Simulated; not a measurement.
# LuSb: the cell at several levels of theory, part 2 of 2

Plane waves. Earlier steps stand in the parts before.

## 3. Relaxing with r2SCAN

It starts from the cell of step 2.

File input.yaml:

```yaml
crystal:
  lattice:
    - [0.0, 3.0494566472, 3.0494566472]
    - [3.0494566472, 0.0, 3.0494566472]
    - [3.0494566472, 3.0494566472, 0.0]
  atoms:
    - { symbol: Lu, position: [0.0, 0.0, 0.0] }
    - { symbol: Sb, position: [0.5, 0.5, 0.5] }
kpoints:
  mp_grid: { grid: [6, 6, 6] }
hamiltonian:
  xc: r2scan
scf:
  occupations: { method: fermi_dirac, width: 0.02 }
relax:
  f_tol: 0.005
  cell: {}
output:
  write_density: true
  write_potential: true
  elf: true
  volumetric_format: npy
```

Command:

```sh
> dft run input.yaml --threads 4 --pin off --max-ram 7372MiB --backend cpu --events-out ev --progress --plain --runs-dir out
```

The program printed, cut to the lines that bear on the results:

```text
Warning: RAYON_NUM_THREADS=4 ignored (pool sized by the plan → 4); use --threads N
[...]
Pseudopotentials: kind: paw
Pseudopotential: Lu, paw, valence charge 25, recommended cutoff 500 eV (meta_gga), Lu.paw
Pseudopotential: Sb, paw, valence charge 15, recommended cutoff 500 eV (meta_gga), Sb.paw
Functional definition: r2SCAN
[...]
Crystal: 2 atoms, lattice volume = 56.715 Å³
Basis set: ecut = 500 eV, 1459 PW (Γ), exchange–correlation on 128×128×128 points (64 copies of the dense FFT grid, shifted against one another)
Bands: 24, of which v1, the nominal top of the filled ones, is band 20 counted from 1 (19 counted from 0)
Symmetry: 48 space group operations
Space group: Fm-3m (ITA 225), of the structure as read, at distance tolerance 3.8e-5 Å
k-points: 16 of 216
[...]
--- Forces (eV/Å), atoms counted from 1 ---
  atom   1  Lu    -0.00000000    -0.00000000    -0.00000000
  atom   2  Sb     0.00000000     0.00000000     0.00000000
[...]
--- Stress (GPa, compression-positive) ---
       -0.010056      -0.000000      -0.000000
       -0.000000      -0.010056      -0.000000
       -0.000000      -0.000000      -0.010056
  P = ⅓ Tr σ = -0.0101 GPa (-0.101 kbar)
--- Band table (eV; the first three rows and the last of 16) ---
[... band rows left out ...]
[...]
--- Relaxed structure (3 steps of the walk, 3 accepted, 1 SCFs on fresh bases) ---
  F+E_penalty+E_count = -21245.26690200 eV   max|allowed force component| = 1.952e-29 eV/Å   (the final SCF, on the basis selected at the relaxed cell)
  cell:  # Å, volume = 56.1569 Å³
    - [1.4012273090462871e-34, 3.0394228761238193, 3.0394228761238193]
    - [3.0394228761238193, 3.6941447238493025e-34, 3.0394228761238193]
    - [3.0394228761238193, 3.0394228761238193, 3.8215290246716924e-34]
  atoms:
    - { symbol: Lu, position: [-6.249861515022763e-36, 4.6051611163047876e-36, 6.578801594734287e-36] }
    - { symbol: Sb, position: [0.5, 0.5, 0.5] }
```

Run time: 5 s. Hardware: 4 threads of Arm Neoverse V2, shared host; peak memory 0.5 GiB.

Step by step:

| step | energy change (meV/atom) | largest force (eV/Å) | pressure (GPa) | volume (Å³/atom) |
| --- | --- | --- | --- | --- |
| 1 | 0.0 | 0.0000 | -0.67 | 28.357 |
| 2 | -0.2 | 0.0000 | 0.62 | 27.825 |
| 3 | -0.6 | 0.0000 | -0.01 | 28.078 |
| 4 | -0.6 | 0.0000 | -0.01 | 28.078 |

The table lists every geometry solved, with passes on a fresh basis, whose energies don't compare exactly with the rows above.

|  | before | after | change |
| --- | --- | --- | --- |
| a (Å) | 6.099 | 6.079 | -0.33 % |
| volume (Å³/atom) | 28.357 | 28.078 | -0.98 % |
| shortest distance (Å) | 3.049 | 3.039 | -0.33 % |
| space group | Fm-3m | Fm-3m | same |

The maps below are laid out on this run's own conventional cell (a, b, c = 6.079, 6.079, 6.079 Å).

Density in a lattice plane of the grid's cell (edges 6.08 and 6.08 Å, at 0.000 of the third edge), which holds Lu and Sb.

Ten even steps from ' ' (0.08 e/Å³) to '@' (47.34 e/Å³):
```
++--..                ..::..                ..--
....                                          ..
                                                
                                                
                                                
                                                
                                                
                      ......                    
::..                ..--++--..                ..
==--..              ::**@@**::              ..--
::..                ..--++--..                ..
                      ......                    
                                                
                                                
                                                
                                                
                                                
....                                          ..
++--..                ..::..                ..--
@@**::              ..--==--..              ::**
```
Columns run along the first of these edges and rows up along the second, over one cell in 24 and 20 even steps from the bottom left corner. Atoms in the plane (fractional): Lu at (0.00, 0.00), Lu at (0.50, 0.50), Sb at (0.00, 0.50), Sb at (0.50, 0.00).

ELF in the same plane.

Ten even steps from '0' (0.00) to '9' (0.86):
```
999732575310001357523799
997411576432123467511479
542101477654445677410134
211111356777677765311111
555543234555555543234555
677765311111211111356777
445677410124543101477654
123467511479997411576432
001357523799999732575310
000357524899999842575300
001357523799999732575310
123467511479997411576432
445677410134542101477654
677765311111211111356777
555543234555555543234555
211111356777677765311111
543101477654445677410124
997411576432123467511479
999732575310001357523799
999842575300000357524899
```
Columns run along the first of these edges and rows up along the second, over one cell in 24 and 20 even steps from the bottom left corner. Atoms in the plane (fractional): Lu at (0.00, 0.00), Lu at (0.50, 0.50), Sb at (0.00, 0.50), Sb at (0.50, 0.00).

Both are smooth fields of the valence electrons: close to the nuclei they are not physical.

The highest ELF values outside the cores: 0.67 on the Sb–Lu line, 1.4 Å from Sb; 0.66 beside Sb, off the lines to its neighbours, 1.4 Å from Sb.

## 4. All levels compared

What follows sums up all 2 parts.

```
 level  a (Å)  volume (Å³/atom)  space group  SCF geometries
   PBE  6.099            28.357        Fm-3m               8
r2SCAN  6.079            28.078        Fm-3m               4
```

What this shows: From the start to the first minimum the volume moved by -28.7 %. The volume runs from r2SCAN (least) to PBE (most), a spread of 1.0 %, or 0.3 % in length if all axes shared it alike. A measured a is 6.06 Å (quoted in “Electronic structure of RSb (R = Y, Ce, Gd, Dy, Ho, Tm, Lu) studied by angle-resolved photoemission spectroscopy”, 2017, arxiv:1704.06237); the misses are PBE +0.6 %, r2SCAN +0.3 %. The calculation is for a static lattice, without the thermal expansion and zero-point motion that a measured cell holds.
